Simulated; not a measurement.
# CH3NOSe: a spread of methods and bases

How do the results and run time of CH3NOSe respond when the settings are drawn wide?

Program: an electronic-structure code, Gaussian basis. Level of theory: the settings change from run to run. These are calculated values, not measurements.

### Step 1. The molecule

The structure was relaxed beforehand with PBE0-D4 in a triple-zeta def2 set.

7 atoms, charge 0, spin multiplicity 1.

Atoms are counted from 1 here; the program's logs count them from 0.

Bond lengths: N1–C2 1.329 Å, N1–H5 1.003 Å, N1–H6 1.006 Å, C2–O3 1.331 Å, C2–Se4 1.805 Å, O3–H7 0.967 Å. Angles: C2–N1–H5 119.0°, C2–N1–H6 120.6°, H5–N1–H6 120.4°, N1–C2–O3 111.8°, N1–C2–Se4 125.4°, O3–C2–Se4 122.8°, C2–O3–H7 106.3°.

Geometry (Å):

```csv
atom,x (Å),y (Å),z (Å)
N1,-0.4584,0.9311,0.0590
C2,0.0573,-0.2728,-0.1668
O3,0.8455,-0.6673,0.8303
Se4,-0.2477,-1.2827,-1.6317
H5,-1.0703,1.3340,-0.6255
H6,-0.2395,1.4328,0.9036
H7,1.1742,-1.5433,0.5855
```

### Step 2. wB97/ANO-RCC-VTZP

Set apart from the defaults: a point charge of 0.50 e beside it, high accuracy.

File in.yaml:

```yaml
crystal:
  periodic: [false, false, false]
  atoms:
    - {symbol: N, position_ang: [-0.458358, 0.931099, 0.058983]}
    - {symbol: C, position_ang: [0.057316, -0.272801, -0.166773]}
    - {symbol: O, position_ang: [0.845501, -0.667267, 0.830299]}
    - {symbol: Se, position_ang: [-0.247664, -1.282655, -1.631744]}
    - {symbol: H, position_ang: [-1.070281, 1.333953, -0.625491]}
    - {symbol: H, position_ang: [-0.239466, 1.432848, 0.903551]}
    - {symbol: H, position_ang: [1.174153, -1.543279, 0.585475]}
basis:
  gaussian: {orbitals: ANO-RCC-VTZP, point_charges: [{charge: 0.50, position_ang: [5.456, 0.511, 0.757]}]}
hamiltonian: {xc: {name: wB97}}
accuracy: high
output: {forces: true}
```

On the command line:

```
$ dft run in.yaml --threads 2 --pin off --events-out ev --progress --plain --max-ram 4352MiB
```

The log of the run, shortened:

```text
Functional definition: wB97
  name "wB97"
  cite "Chai & Head-Gordon, J. Chem. Phys. 128, 084106 (2008) doi:10.1063/1.2834918"
  cite "Becke, J. Chem. Phys. 107, 8554 (1997) doi:10.1063/1.475007"
[...]
  # The coefficients of nought are those of the uniform gas.
[...]
      + integral(e_c_pw_opposite_spin*poly(b97_u_opposite, 1, cos1, cos2, cos3, cos4))
3311 factors; integrals over basis functions are off by at most 4.1e-9 eV
712 factors; integrals over basis functions are off by at most 1.7e-9 eV
[...]
mean field -70753.53124150 eV, -2600.1443146593 hartree, gradient 5.8e-8 eV, S^2 0.000000; 0 other end points of the search recorded, 0 dependent functions left out
[...]
reference -70753.53123973 eV, -2600.1443145940 hartree; 29, 29 occupied and 146, 146 virtual orbitals, 3311 factors
Total energy: -70753.53123973 eV, -2600.1443145940 hartree
Relativity: scalar
Atom 0 at    -0.458358     0.931099     0.058983 Å, force     0.030377     0.144242     0.077317 eV/Å
Atom 1 at     0.057316    -0.272801    -0.166773 Å, force    -0.270577    -0.070327    -0.466042 eV/Å
Atom 2 at     0.845501    -0.667267     0.830299 Å, force     0.338443    -0.177576     0.197529 eV/Å
Atom 3 at    -0.247664    -1.282655    -1.631744 Å, force     0.103962     0.079754     0.163848 eV/Å
Atom 4 at    -1.070281     1.333953    -0.625491 Å, force    -0.041133     0.015809    -0.011197 eV/Å
Atom 5 at    -0.239466     1.432848     0.903551 Å, force    -0.057360    -0.020991    -0.007811 eV/Å
Atom 6 at     1.174153    -1.543279     0.585475 Å, force    -0.102637     0.033414     0.060669 eV/Å
Dipole moment:    -0.067143     0.547768     0.512229 e Å
```

It took 3.7 min on 2 threads of Arm Neoverse V1, shared host; peak memory 1.2 GiB.

Largest force 0.543 eV/Å, dipole 3.62 D.

### Step 3. r2SCANh/def2-SVP

This run has charge +1, multiplicity 2, atoms shaken by 0.15 Å, D3(BJ) dispersion.

File in.yaml:

```yaml
crystal:
  periodic: [false, false, false]
  atoms:
    - {symbol: N, position_ang: [-0.341989, 1.014399, -0.182802]}
    - {symbol: C, position_ang: [0.120082, -0.261672, 0.003436]}
    - {symbol: O, position_ang: [0.865030, -0.691373, 0.759603]}
    - {symbol: Se, position_ang: [-0.214527, -1.207859, -1.581707]}
    - {symbol: H, position_ang: [-0.934107, 1.219771, -0.762972]}
    - {symbol: H, position_ang: [-0.391517, 1.306805, 0.984679]}
    - {symbol: H, position_ang: [1.186154, -1.533304, 0.651965]}
basis:
  gaussian: {orbitals: def2-SVP}
total_charge: 1
magnetization: {spin_polarized: true, initial_magnetization: 1}
hamiltonian: {xc: {name: r2SCANh}, dispersion: d3bj}
output: {forces: true}
```

Same command.

The log of the run, shortened:

```text
Warning: the engine holds no damping parameters fitted to this dispersion correction and functional, so the run takes those fitted to r2scanh beside the three-body term, which d3bj leaves out (hamiltonian.dispersion, under Limitations)
Functional definition: r2SCANh
  name "r2SCANh"
  cite "Bursch, Neugebauer, Ehlert & Grimme, J. Chem. Phys. 156, 134105 (2022) doi:10.1063/5.0086040"
  cite "Furness, Kaplan, Ning, Perdew & Sun, J. Phys. Chem. Lett. 11, 8208 (2020) doi:10.1021/acs.jpclett.0c02405"
  cite "Furness, Kaplan, Ning, Perdew & Sun, J. Phys. Chem. Lett. 11, 9248 (2020) doi:10.1021/acs.jpclett.0c03077"
  parent r2scan
[...]
878 factors; integrals over basis functions are off by at most 1.4e-3 eV
[...]
mean field -69946.86740459 eV, -2570.4999654291 hartree, gradient 7.1e-6 eV, S^2 0.755186; 3 other end points of the search recorded, 0 dependent functions left out
[...]
reference -69946.86741178 eV, -2570.4999656932 hartree; 29, 28 occupied and 60, 61 virtual orbitals, 878 factors
Total energy: -69946.90587148 eV, -2570.5013790611 hartree
Atom 0 at    -0.341989     1.014399    -0.182802 Å, force    10.589898    -4.492917    17.045157 eV/Å
Atom 1 at     0.120082    -0.261672     0.003436 Å, force    -7.820840     4.859492   -12.995763 eV/Å
Atom 2 at     0.865030    -0.691373     0.759603 Å, force     5.847428     0.760292     9.910622 eV/Å
Atom 3 at    -0.214527    -1.207859    -1.581707 Å, force    -0.475492    -1.039615    -0.716253 eV/Å
Atom 4 at    -0.934107     1.219771    -0.762972 Å, force    -9.137302     3.094768    -8.418943 eV/Å
Atom 5 at    -0.391517     1.306805     0.984679 Å, force    -0.435245     0.585866    -4.582257 eV/Å
Atom 6 at     1.186154    -1.533304     0.651965 Å, force     1.431552    -3.767887    -0.242562 eV/Å
Dipole moment:     0.049207     0.263348     0.743392 e Å
```

It took 13 s on 2 threads of Arm Neoverse V1, shared host; peak memory 0.3 GiB.

Largest force 20.564 eV/Å, ⟨S²⟩ 0.755.

### Step 4. SPW92/aug-cc-pVTZ

Options: atoms shaken by 0.03 Å.

File in.yaml:

```yaml
crystal:
  periodic: [false, false, false]
  atoms:
    - {symbol: N, position_ang: [-0.468268, 0.871124, 0.042078]}
    - {symbol: C, position_ang: [0.104188, -0.260941, -0.158956]}
    - {symbol: O, position_ang: [0.822763, -0.631458, 0.862896]}
    - {symbol: Se, position_ang: [-0.210871, -1.292110, -1.589855]}
    - {symbol: H, position_ang: [-1.052665, 1.328563, -0.575125]}
    - {symbol: H, position_ang: [-0.262214, 1.441792, 0.897509]}
    - {symbol: H, position_ang: [1.181975, -1.511802, 0.694605]}
basis:
  gaussian: {orbitals: aug-cc-pVTZ}
hamiltonian: {xc: {name: SPW92}}
```

Same command.

The log of the run:

```text
Functional definition: SPW92
  name "SPW92"
  cite "Dirac, Proc. Camb. Phil. Soc. 26, 376 (1930) doi:10.1017/S0305004100016108"
  cite "Slater, Phys. Rev. 81, 385 (1951) doi:10.1103/PhysRev.81.385"
  cite "Perdew & Wang, Phys. Rev. B 45, 13244 (1992) doi:10.1103/PhysRevB.45.13244"
  exchange = slater_x
  correlation = pw_c
1248 factors; their error is unknown
mean field evaluation 1: about -69830.9532 eV, gradient 9.1e1 eV
mean field evaluation 2: about -69712.6462 eV, gradient 2.1e2 eV
mean field evaluation 4: about -69843.9365 eV, gradient 3.2e1 eV
mean field evaluation 8: about -69846.5482 eV, gradient 6.7e-1 eV
mean field evaluation 16: about -69846.5226 eV, gradient 5.4e-4 eV
mean field -69846.52263365 eV, -2566.8123631132 hartree, gradient 3.6e-5 eV, S^2 0.000000; 0 other end points of the search recorded, 0 dependent functions left out
reference -69846.52269022 eV, -2566.8123651922 hartree; 29, 29 occupied and 237, 237 virtual orbitals, 1248 factors
Total energy: -69846.52269022 eV, -2566.8123651922 hartree
```

It took 2.8 s on 2 threads of Arm Neoverse V1, shared host; peak memory 0.36 GiB.

### Step 5. wB97X/def2-SVPD

Options: a grid of angular degree 47.

File in.yaml:

```yaml
crystal:
  periodic: [false, false, false]
  atoms:
    - {symbol: N, position_ang: [-0.458358, 0.931099, 0.058983]}
    - {symbol: C, position_ang: [0.057316, -0.272801, -0.166773]}
    - {symbol: O, position_ang: [0.845501, -0.667267, 0.830299]}
    - {symbol: Se, position_ang: [-0.247664, -1.282655, -1.631744]}
    - {symbol: H, position_ang: [-1.070281, 1.333953, -0.625491]}
    - {symbol: H, position_ang: [-0.239466, 1.432848, 0.903551]}
    - {symbol: H, position_ang: [1.174153, -1.543279, 0.585475]}
basis:
  gaussian: {orbitals: def2-SVPD, final_grid: {core_spheres: 20, valence_spheres: 16, degree: 47}}
hamiltonian: {xc: {name: wB97X}}
```

Same command.

The log of the run, shortened:

```text
Functional definition: wB97X
  name "wB97X"
  cite "Chai & Head-Gordon, J. Chem. Phys. 128, 084106 (2008) doi:10.1063/1.2834918"
  cite "Becke, J. Chem. Phys. 107, 8554 (1997) doi:10.1063/1.475007"
[...]
  # The coefficients of nought are those of the uniform gas.
[...]
      + exact_x_lr(omega)
[...]
      + integral(e_c_pw_opposite_spin*poly(b97_u_opposite, 1, cos1, cos2, cos3, cos4))
1183 factors; their error is unknown
388 factors; integrals over basis functions are off by at most 1.8e-5 eV
[...]
mean field -69961.51649699 eV, -2571.0383096453 hartree, gradient 2.4e-5 eV, S^2 0.000000; 0 other end points of the search recorded, 0 dependent functions left out
reference -69961.51645193 eV, -2571.0383079894 hartree; 29, 29 occupied and 99, 99 virtual orbitals, 1183 factors
Total energy: -69961.51645193 eV, -2571.0383079894 hartree
```

It took 4.6 s on 2 threads of Arm Neoverse V1, shared host; peak memory 0.29 GiB.

### Step 6. B2PLYP/cc-pVTZ

This run has unrestricted orbitals, a grid of angular degree 11, finite nuclei.

Edit in.yaml of step 5 so:

```diff
@@ -11,3 +11,5 @@
 basis:
-  gaussian: {orbitals: def2-SVPD, final_grid: {core_spheres: 20, valence_spheres: 16, degree: 47}}
-hamiltonian: {xc: {name: wB97X}}
+  gaussian: {orbitals: cc-pVTZ, final_grid: {core_spheres: 5, valence_spheres: 4, degree: 11}, nuclear_model: gaussian}
+magnetization: {spin_polarized: true, initial_magnetization: 0}
+hamiltonian: {xc: {name: B2PLYP}}
+output: {forces: true}
```

Launched as before.

The log of the run, shortened:

```text
Functional definition: B2PLYP
  name "B2PLYP"
  cite "Grimme, J. Chem. Phys. 124, 034108 (2006) doi:10.1063/1.2148954"
  cite "Becke, Phys. Rev. A 38, 3098 (1988) doi:10.1103/PhysRevA.38.3098"
  cite "Lee, Yang & Parr, Phys. Rev. B 37, 785 (1988) doi:10.1103/PhysRevB.37.785"
[...]
1061 factors; integrals over basis functions are off by at most 9.1e-4 eV
[...]
mean field -69954.07939616 eV, -2570.7650012307 hartree, gradient 3.7e-6 eV, S^2 0.000000; 0 other end points of the search recorded, 0 dependent functions left out
12 core orbitals not correlated: weight in the atoms' cores, before any rotation towards them, 1.000 or more for the frozen orbitals, at most 0.000 for the correlated occupied ones
reference -69954.07949015 eV, -2570.7650046849 hartree; 17, 17 occupied and 146, 146 virtual orbitals, 1061 factors
second order -27.11892107 eV of doubles, -0.00000000 eV of singles
[...]
Total energy: -69961.40159884 eV, -2571.0340872161 hartree
Atom 0 at    -0.458358     0.931099     0.058983 Å, force    -0.089596     0.243705     0.071160 eV/Å
Atom 1 at     0.057316    -0.272801    -0.166773 Å, force    -0.139548    -0.001209    -0.242188 eV/Å
Atom 2 at     0.845501    -0.667267     0.830299 Å, force     0.263251    -0.099782     0.362612 eV/Å
Atom 3 at    -0.247664    -1.282655    -1.631744 Å, force    -0.052863    -0.127707    -0.210158 eV/Å
Atom 4 at    -1.070281     1.333953    -0.625491 Å, force     0.046602    -0.045612     0.038388 eV/Å
Atom 5 at    -0.239466     1.432848     0.903551 Å, force    -0.028164     0.036876    -0.014592 eV/Å
Atom 6 at     1.174153    -1.543279     0.585475 Å, force     0.000318    -0.006272    -0.005223 eV/Å
Dipole moment:     0.018457     0.552030     0.544431 e Å
```

Run time: 15 s. Hardware: 2 threads of Arm Neoverse V1, shared host; peak memory 0.8 GiB.

Largest force 0.459 eV/Å, dipole 3.73 D, ⟨S²⟩ 0.000.

### Step 7. wB97/x2c-TZVPPall

Set apart from the defaults: finite nuclei, high accuracy.

Edit in.yaml of step 6 so:

```diff
@@ -11,5 +11,5 @@
 basis:
-  gaussian: {orbitals: cc-pVTZ, final_grid: {core_spheres: 5, valence_spheres: 4, degree: 11}, nuclear_model: gaussian}
-magnetization: {spin_polarized: true, initial_magnetization: 0}
-hamiltonian: {xc: {name: B2PLYP}}
+  gaussian: {orbitals: x2c-TZVPPall, nuclear_model: gaussian}
+hamiltonian: {xc: {name: wB97}}
+accuracy: high
 output: {forces: true}
```

Same command.

The log of the run, shortened:

```text
Functional definition: wB97
  name "wB97"
  cite "Chai & Head-Gordon, J. Chem. Phys. 128, 084106 (2008) doi:10.1063/1.2834918"
  cite "Becke, J. Chem. Phys. 107, 8554 (1997) doi:10.1063/1.475007"
[...]
  # The coefficients of nought are those of the uniform gas.
[...]
      + integral(e_c_pw_opposite_spin*poly(b97_u_opposite, 1, cos1, cos2, cos3, cos4))
3087 factors; integrals over basis functions are off by at most 5.9e-9 eV
565 factors; integrals over basis functions are off by at most 2.2e-9 eV
[...]
mean field -70752.52069184 eV, -2600.1071776443 hartree, gradient 4.3e-8 eV, S^2 0.000000; 0 other end points of the search recorded, 0 dependent functions left out
[...]
reference -70752.52069106 eV, -2600.1071776154 hartree; 29, 29 occupied and 154, 154 virtual orbitals, 3087 factors
Total energy: -70752.52069106 eV, -2600.1071776154 hartree
Relativity: scalar
Atom 0 at    -0.458358     0.931099     0.058983 Å, force    -0.047566     0.170316     0.075765 eV/Å
Atom 1 at     0.057316    -0.272801    -0.166773 Å, force    -0.077934    -0.142654    -0.266932 eV/Å
Atom 2 at     0.845501    -0.667267     0.830299 Å, force     0.110295    -0.160042     0.042133 eV/Å
Atom 3 at    -0.247664    -1.282655    -1.631744 Å, force     0.025467     0.066479     0.105579 eV/Å
Atom 4 at    -1.070281     1.333953    -0.625491 Å, force    -0.007588     0.005160    -0.008201 eV/Å
Atom 5 at    -0.239466     1.432848     0.903551 Å, force    -0.000422    -0.025247    -0.024324 eV/Å
Atom 6 at     1.174153    -1.543279     0.585475 Å, force    -0.002253     0.085987     0.075979 eV/Å
Dipole moment:     0.023011     0.556164     0.556147 e Å
```

Wall time 35 s (2 threads of Arm Neoverse V1, shared host); peak memory 1.1 GiB.

Largest force 0.313 eV/Å, dipole 3.78 D.

### Step 8. B2GP-PLYP/aug-pcseg-2

Set apart from the defaults: high accuracy.

Edit in.yaml of step 7 so:

```diff
@@ -11,5 +11,4 @@
 basis:
-  gaussian: {orbitals: x2c-TZVPPall, nuclear_model: gaussian}
-hamiltonian: {xc: {name: wB97}}
+  gaussian: {orbitals: aug-pcseg-2}
+hamiltonian: {xc: {name: B2GP-PLYP}}
 accuracy: high
-output: {forces: true}
```

Launched as before.

The log of the run, shortened:

```text
Functional definition: B2GP-PLYP
  name "B2GP-PLYP"
  cite "Karton, Tarnopolsky, Lamère, Schatz & Martin, J. Phys. Chem. A 112, 12868 (2008) doi:10.1021/jp801805p"
  cite "Becke, Phys. Rev. A 38, 3098 (1988) doi:10.1103/PhysRevA.38.3098"
  cite "Lee, Yang & Parr, Phys. Rev. B 37, 785 (1988) doi:10.1103/PhysRevB.37.785"
[...]
3979 factors; integrals over basis functions are off by at most 4.0e-9 eV
[...]
mean field -69947.46888602 eV, -2570.5220694639 hartree, gradient 4.4e-8 eV, S^2 0.000000; 0 other end points of the search recorded, 0 dependent functions left out
12 core orbitals not correlated: weight in the atoms' cores, before any rotation towards them, 1.000 or more for the frozen orbitals, at most 0.000 for the correlated occupied ones
reference -69947.46890578 eV, -2570.5220701901 hartree; 17, 17 occupied and 237, 237 virtual orbitals, 3979 factors
second order -25.76614382 eV of doubles, -0.00000000 eV of singles
Total energy: -69956.74471755 eV, -2570.8629499854 hartree
```

It took 48 s on 2 threads of Arm Neoverse V1, shared host; peak memory 2 GiB.

### Step 9. RPBE/6-31G*

This run has D3(BJ) dispersion.

Edit in.yaml of step 8 so:

```diff
@@ -11,4 +11,4 @@
 basis:
-  gaussian: {orbitals: aug-pcseg-2}
-hamiltonian: {xc: {name: B2GP-PLYP}}
-accuracy: high
+  gaussian: {orbitals: "6-31G*"}
+hamiltonian: {xc: {name: RPBE}, dispersion: d3bj}
+output: {forces: true}
```

The command is unchanged.

The log of the run, shortened:

```text
Functional definition: RPBE
  name "RPBE"
  cite "Hammer, Hansen & Nørskov, Phys. Rev. B 59, 7413 (1999) doi:10.1103/PhysRevB.59.7413"
  cite "Perdew, Burke & Ernzerhof, Phys. Rev. Lett. 77, 3865 (1996) doi:10.1103/PhysRevLett.77.3865"
[...]
982 factors; their error is unknown
[...]
mean field -69960.94855290 eV, -2571.0174380848 hartree, gradient 3.4e-5 eV, S^2 0.000000; 0 other end points of the search recorded, 0 dependent functions left out
[...]
reference -69960.94857872 eV, -2571.0174390339 hartree; 29, 29 occupied and 57, 57 virtual orbitals, 982 factors
Total energy: -69961.75348387 eV, -2571.0470187525 hartree
Atom 0 at    -0.458358     0.931099     0.058983 Å, force    -0.259426     0.512418     0.026867 eV/Å
Atom 1 at     0.057316    -0.272801    -0.166773 Å, force    -0.063894    -0.428464    -0.508042 eV/Å
Atom 2 at     0.845501    -0.667267     0.830299 Å, force     0.470660     0.378028     1.164964 eV/Å
Atom 3 at    -0.247664    -1.282655    -1.631744 Å, force    -0.132466    -0.321707    -0.527937 eV/Å
Atom 4 at    -1.070281     1.333953    -0.625491 Å, force    -0.310903     0.227740    -0.326217 eV/Å
Atom 5 at    -0.239466     1.432848     0.903551 Å, force     0.087086     0.314577     0.442621 eV/Å
Atom 6 at     1.174153    -1.543279     0.585475 Å, force     0.208943    -0.682592    -0.272256 eV/Å
Dipole moment:     0.032810     0.565654     0.581904 e Å
```

Run time: 1.4 s. Hardware: 2 threads of Arm Neoverse V1, shared host.

Largest force 1.312 eV/Å, dipole 3.90 D.

### Step 10. revPBE/def2-SVPD

This run has atoms shaken by 0.03 Å, density fitting with def2-universal-jkfit, a grid of angular degree 11, D3(BJ) with three-body dispersion.

File in.yaml:

```yaml
crystal:
  periodic: [false, false, false]
  atoms:
    - {symbol: N, position_ang: [-0.458161, 0.969861, 0.103589]}
    - {symbol: C, position_ang: [-0.001660, -0.260980, -0.146604]}
    - {symbol: O, position_ang: [0.882736, -0.673061, 0.819162]}
    - {symbol: Se, position_ang: [-0.215538, -1.245839, -1.644609]}
    - {symbol: H, position_ang: [-1.103619, 1.372015, -0.660494]}
    - {symbol: H, position_ang: [-0.243931, 1.479690, 0.897533]}
    - {symbol: H, position_ang: [1.160025, -1.505893, 0.590472]}
basis:
  gaussian: {orbitals: def2-SVPD, fitting: {mean_field: def2-universal-jkfit}, final_grid: {core_spheres: 5, valence_spheres: 4, degree: 11}}
hamiltonian: {xc: {name: revPBE}, dispersion: d3bjatm}
```

Launched as before.

The log of the run:

```text
Functional definition: revPBE
  name "revPBE"
  cite "Zhang & Yang, Phys. Rev. Lett. 80, 890 (1998) doi:10.1103/PhysRevLett.80.890"
  cite "Perdew, Burke & Ernzerhof, Phys. Rev. Lett. 77, 3865 (1996) doi:10.1103/PhysRevLett.77.3865"
  parameter kappa = 1.245
  parameter beta = 0.06672455060314922
  exchange = pbe_x(kappa = kappa, mu = beta*pi^2/3)
  correlation = pbe_c(beta = beta)
549 factors; integrals over basis functions are off by at most 2.1e-1 eV
mean field evaluation 1: about -69947.0962 eV, gradient 6.4e1 eV
mean field evaluation 2: about -69918.3384 eV, gradient 1.3e2 eV
mean field evaluation 4: about -69954.4108 eV, gradient 1.4e1 eV
mean field evaluation 8: about -69954.9432 eV, gradient 2.3e-1 eV
mean field evaluation 16: about -69954.9634 eV, gradient 4.8e-4 eV
mean field -69954.96343481 eV, -2570.7974890520 hartree, gradient 8.1e-5 eV, S^2 0.000000; 0 other end points of the search recorded, 0 dependent functions left out
reference -69954.96350446 eV, -2570.7974916114 hartree; 29, 29 occupied and 99, 99 virtual orbitals, 549 factors
Total energy: -69955.31821338 eV, -2570.8105269239 hartree
```

Run time: 0.85 s. Hardware: 2 threads of Arm Neoverse V1, shared host.

### Step 11. The runs in one table

```
                level  charge  multiplicity               geometry  functions  energy (eV)     time
    wB97/ANO-RCC-VTZP       0             1  relaxed, point charge        175   -70753.531  3.7 min
     r2SCANh/def2-SVP       1             2                 shaken         89   -69946.906     13 s
    SPW92/aug-cc-pVTZ       0             1                 shaken        266   -69846.523    2.8 s
      wB97X/def2-SVPD       0             1                relaxed        128   -69961.516    4.6 s
       B2PLYP/cc-pVTZ       0             1                relaxed        175   -69961.402     15 s
    wB97/x2c-TZVPPall       0             1                relaxed        183   -70752.521     35 s
B2GP-PLYP/aug-pcseg-2       0             1                relaxed        266   -69956.745     48 s
          RPBE/6-31G*       0             1                relaxed         86   -69961.753    1.4 s
     revPBE/def2-SVPD       0             1                 shaken        128   -69955.318   0.85 s
```

### Step 12. Results

| quantity | value |
| --- | --- |
| runs | 9 |
| quickest | revPBE/def2-SVPD, 0.85 s |
| slowest | wB97/ANO-RCC-VTZP, 3.7 min |
| spread of total energies, same state and geometry | 795.8 eV |
| dipole, same state and geometry | 3.73 to 3.90 D |

Run time spans a factor of 262, from revPBE/def2-SVPD to wB97/ANO-RCC-VTZP. The jobs differ in tasks and options as well as level. The totals spread over 796 eV; they can't be compared across methods or bases. Some of these runs are scalar-relativistic and others not, which shifts the totals of all-electron atoms past neon by eV; core potentials, where a basis has them, take the core out of the total altogether. At the PBE0-D4/def2-TZVP geometry and in the same state, runs without warnings or point charges leave forces up to 1.31 eV/Å (RPBE/6-31G*). At that geometry and state the dipole changes by 5 % between the lowest and highest value.
